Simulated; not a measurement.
# Zr: response to strain

Zr is deformed so: equal xx and yy strain of +1 %. What stress and forces result, by LAPW, PAW and all-electron datasets made for the crystal?

Computed with an electronic-structure code (DFT PBE, scalar-relativistic, unless a step's input says otherwise).

## 1. The structure to begin with

It takes space group Im-3m (No. 229, cubic). The conventional cell has a = 3.620 Å, b = 3.620 Å, c = 3.620 Å, α = 90.00°, β = 90.00°, γ = 90.00°. Around Zr (site symmetry m-3m) lie 8 Zr at 3.14 Å.

As a file:

```cif
data_structure
_symmetry_space_group_name_H-M 'P 1'
_symmetry_Int_Tables_number 1
_cell_length_a 3.1350
_cell_length_b 3.1350
_cell_length_c 3.1350
_cell_angle_alpha 109.471
_cell_angle_beta 109.471
_cell_angle_gamma 109.471
_cell_volume 23.72
loop_
_atom_site_label
_atom_site_type_symbol
_atom_site_fract_x
_atom_site_fract_y
_atom_site_fract_z
_atom_site_occupancy
Zr1 Zr 0.00000 0.00000 0.00000 1
```

## 2. The deformed structure

Space group Im-3m before, I4/mmm after.

## 3. All-electron LAPW

Contents of input.yaml:

```yaml
crystal:
  lattice:
    - [-1.8281, 1.8281, 1.81]
    - [1.8281, -1.8281, 1.81]
    - [1.8281, 1.8281, -1.81]
  atoms:
    - { symbol: Zr, position: [0.0, 0.0, 0.0] }
kpoints:
  mp_grid: { grid: [14, 14, 14] }
  band_path:
    path:
      - [0.0, 0.0, 0.0]
      - [0.0, 0.0, 0.5]
      - [-0.5, 0.5, 0.5]
      - [0.0, 0.0, 0.0]
      - [0.4950740124, 0.4950740124, -0.4950740124]
      - [-0.4950740124, 0.5049259876, 0.4950740124]
      - [-0.5, 0.5, 0.5]
      - [0.0, 0.0, 0.5]
      - [0.25, 0.25, 0.25]
    npoints: 5
scf:
  occupations: { method: fermi_dirac, width: 0.08 }
hamiltonian:
  xc: pbe
  pseudopotentials: { kind: all_electron, lapw: { basis_error: 0.0005 } }
output:
  forces: true
  stress: true
  eigenvalues: true
```

The run is started by

```
$ dft run input.yaml --threads 1 --pin off --max-ram 3072MiB --backend cpu --events-out ev --progress --plain --runs-dir out
```

The program printed, shortened:

```text
LAPW: plane waves up to 7.047 Å⁻¹, error target 5.0e-4 eV per atom; small_component_spin mean_spin; Zr in spheres of 1.578 Å, 22 of its electrons in bands, Dirac shells []
[...]
Pseudopotentials: kind: all_electron
Pseudopotential: Zr, LAPW, valence charge 22, Koelling and Harmon's equation, gaussian nucleus
Functional definition: PBE
[...]
Crystal: 1 atoms, lattice volume = 24.196 Å³
Basis set: ecut = 189.19994620346128 eV, 141 PW (Γ), exchange–correlation at level 2
Bands: 15, of which v1, the nominal top of the filled ones, is band 11 counted from 1 (10 counted from 0)
Symmetry: 16 space group operations
Space group: I4/mmm (ITA 139), of the structure as read, at distance tolerance 2.9e-5 Å
k-points: 244 of 2744
[...]
SCF iter   1: F=—  HF=-97927.096870 eV  |F-HF|=—  |Δ(HF+E_count)|=         —  Δρ=1.41e-2  dr2=4.44e-2  ethr=1.99e-4  ⟨swp⟩=2.9  Hψ=25233  notcnv=0
[...]
the basis was enlarged: its passes take 170.6 KiB over the memory plan, 1 of 1 planned eigensolver slots
[...]
SCF iter   7: F=-97927.027742 eV  HF=-97927.027742 eV  |F-HF|=5.24e-10  |Δ(HF+E_count)|=   6.59e-8  Δρ=8.56e-6  dr2=1.17e-8  ethr=7.22e-9  ⟨swp⟩=2.0  Hψ=10885  notcnv=0
[...]
NSCF: frozen V_eff on 41 k-points
SCF converged after 7 iterations
Free energy (F): -97927.027742 eV
[...]
E sigma→0 (E₀):  -97927.006441 eV
Entropy (-TS):   -0.042602 eV (-42.602 meV/atom)
Fermi energy:    14.811735 eV
[...]
--- Forces (eV/Å), atoms counted from 1 ---
  atom   1  Zr    -0.00000000    -0.00000000     0.00000000
[...]
--- Stress (GPa, compression-positive) ---
       -4.472504       0.000000       0.000000
        0.000000      -4.472504       0.000000
        0.000000       0.000000      -4.581679
  P = ⅓ Tr σ = -4.5089 GPa (-45.089 kbar)
--- Band table (eV; the first three rows and the last of 244) ---
  k-point 0: bands = ["-153.7233", "-153.7231", "-153.7208", "-153.7208", "-153.7201", "-33.7527", "-11.3225", "-11.3225", "-11.3217", "9.5163", "15.8501", "15.9433", "15.9433", "18.2157", "18.3408"]
[...]
```

Wall time 12 s (1 thread of AMD EPYC 7B13 (Zen 3), shared host); peak memory 0.41 GiB.

Read from it: pressure -4.51 GPa; no gap.

## 4. Frozen-core PAW

Contents of input.yaml:

```yaml
crystal:
  lattice:
    - [-1.8281, 1.8281, 1.81]
    - [1.8281, -1.8281, 1.81]
    - [1.8281, 1.8281, -1.81]
  atoms:
    - { symbol: Zr, position: [0.0, 0.0, 0.0] }
kpoints:
  mp_grid: { grid: [14, 14, 14] }
scf:
  occupations: { method: fermi_dirac, width: 0.08 }
hamiltonian:
  xc: pbe
  pseudopotentials: { kind: paw }
output:
  forces: true
  stress: true
  eigenvalues: true
  efg: { contact_densities: true }
```

The run is started by

```
$ dft run input.yaml --threads 1 --pin off --max-ram 3072MiB --backend cpu --events-out ev --progress --plain --runs-dir out
```

The program printed, shortened:

```text
Zr: output.efg is read without spin–orbit coupling, which moves field gradients at and beside such atoms by some per cent and up to a factor of two; PAW files take it under magnetization.noncollinear and magnetization.spin_orbit
[...]
Pseudopotentials: kind: paw
Pseudopotential: Zr, paw, valence charge 12, recommended cutoff 420 eV (normal)
Functional definition: PBE
[...]
Crystal: 1 atoms, lattice volume = 24.196 Å³
Basis set: ecut = 420 eV, 459 PW (Γ), exchange–correlation on 48×48×48 points (8 copies of the dense FFT grid, shifted against one another)
Bands: 10, of which v1, the nominal top of the filled ones, is band 6 counted from 1 (5 counted from 0)
Symmetry: 16 space group operations
Space group: I4/mmm (ITA 139), of the structure as read, at distance tolerance 2.9e-5 Å
k-points: 244 of 2744
[...]
SCF converged after 6 iterations
Free energy (F): -4183.751717 eV
[...]
E sigma→0 (E₀):  -4183.730421 eV
Entropy (-TS):   -0.042591 eV (-42.591 meV/atom)
Fermi energy:    13.112445 eV
[...]
--- Forces (eV/Å), atoms counted from 1 ---
  atom   1  Zr     0.00000000     0.00000000     0.00000000
[...]
--- Stress (GPa, compression-positive) ---
       -4.493436      -0.000000       0.000000
       -0.000000      -4.493436       0.000000
        0.000000      -0.000000      -4.602725
  P = ⅓ Tr σ = -4.5299 GPa (-45.299 kbar)
--- PAW observables at the nuclei: V_zz in 10²¹ V/m², potentials from the cell's mean, atoms counted from 1 ---
  atom   1  Zr V_zz =    +0.055238   η = 0.0000   by run symmetry: allowed
            electrostatic potential = -5927.436400 V   contact ρ = 490533.626152 e/Å³
--- Band table (eV; the first three rows and the last of 244) ---
  k-point 0: bands = ["-35.4519", "-13.0213", "-13.0213", "-13.0205", "7.8170", "14.1507", "14.2439", "14.2439", "16.5163", "16.6413"]
[...]
```

Run time: 3.5 s. Hardware: 1 thread of AMD EPYC 7B13 (Zen 3), shared host; peak memory 0.43 GiB.

Result: pressure -4.53 GPa; no gap; Vzz Zr 0.06 (η = 0.00) (10²¹ V/m²).

## 5. All-electron PAW on datasets made for the crystal

Changes to input.yaml since step 4:

```diff
@@ -13,3 +13,3 @@
   xc: pbe
-  pseudopotentials: { kind: paw }
+  pseudopotentials: { kind: all_electron, datasets: crystal }
 output:
```

The run is started by

```
$ dft run input.yaml --threads 1 --pin off --max-ram 3072MiB --backend cpu --events-out ev --progress --plain --runs-dir out
```

The program printed, shortened:

```text
[...]
band count auto-derived: 11 (N_el = 12.0; filled up to band 6; 10 by the electrons, moments and atoms)
Zr: output.efg is read without spin–orbit coupling, which moves field gradients at and beside such atoms by some per cent and up to a factor of two; PAW files take it under magnetization.noncollinear and magnetization.spin_orbit
[...]
Pseudopotentials: kind: all_electron
Pseudopotential: Zr, paw, valence charge 12, recommended cutoff 220 eV (normal), Koelling and Harmon's equation, gaussian nucleus
Functional definition: PBE
[...]
Crystal: 1 atoms, lattice volume = 24.196 Å³
Basis set: ecut = 220 eV, 177 PW (Γ), exchange–correlation on 32×32×32 points (8 copies of the dense FFT grid, shifted against one another)
Bands: 11, of which v1, the nominal top of the filled ones, is band 6 counted from 1 (5 counted from 0)
Symmetry: 16 space group operations
[...]
In the spheres:  the bands' charges fall short by 2.3e-6 e at most (sound up to 1e-3)
Fermi energy:    14.811750 eV
[...]
  The terms above E_closure are by the made datasets' own strengths, without shells solved beside the bands.
--- Forces (eV/Å), atoms counted from 1 ---
  atom   1  Zr     0.00000000     0.00000000     0.00000000
[...]
--- Stress (GPa, compression-positive) ---
       -4.472358       0.000000       0.000000
        0.000000      -4.472358       0.000000
       -0.000000       0.000000      -4.581586
  P = ⅓ Tr σ = -4.5088 GPa (-45.088 kbar)
--- PAW observables at the nuclei: V_zz in 10²¹ V/m², potentials from the cell's mean, atoms counted from 1 ---
  atom   1  Zr V_zz =    +0.055004   η = 0.0000   by run symmetry: allowed
            electrostatic potential = -5927.444842 V   contact ρ = 490600.416618 e/Å³
--- Band table (eV; the first three rows and the last of 244) ---
  k-point 0: bands = ["-33.7526", "-11.3224", "-11.3224", "-11.3216", "9.5163", "15.8501", "15.9433", "15.9433", "18.2158"]
[...]
```

It took 7.6 s on 1 thread of AMD EPYC 7B13 (Zen 3), shared host; peak memory 0.41 GiB.

In short: pressure -4.51 GPa; no gap; Vzz Zr 0.06 (η = 0.00) (10²¹ V/m²).

## 6. Stress and forces compared

Stress (GPa, compression positive):

```csv
method,xx,yy,zz,yz,xz,xy
LAPW,-4.47,-4.47,-4.58,0.00,0.00,0.00
PAW,-4.49,-4.49,-4.60,0.00,0.00,0.00
crystal datasets,-4.47,-4.47,-4.58,0.00,0.00,0.00
```

| method | pressure (GPa) | Vzz Zr (10²¹ V/m²) | SCF cycles, all passes |
| --- | --- | --- | --- |
| LAPW | -4.51 | – | 7 |
| PAW | -4.53 | 0.06 | 6 |
| crystal datasets | -4.51 | 0.06 | 6 |

## 7. Summary of results

| quantity | value |
| --- | --- |
| pressure | LAPW -4.51, PAW -4.53, crystal datasets -4.51 GPa |
| largest shear or deviatoric stress (LAPW) | 0.07 GPa |

**Reading.** The largest part of the stress beyond the pressure is 0.07 GPa in size, in the zz component. No run of the undeformed cell stands beside it, so the pressure holds what the given cell had before the change. PAW: stress within 0.02 GPa of LAPW. Crystal datasets: stress within 0.01 GPa of LAPW.
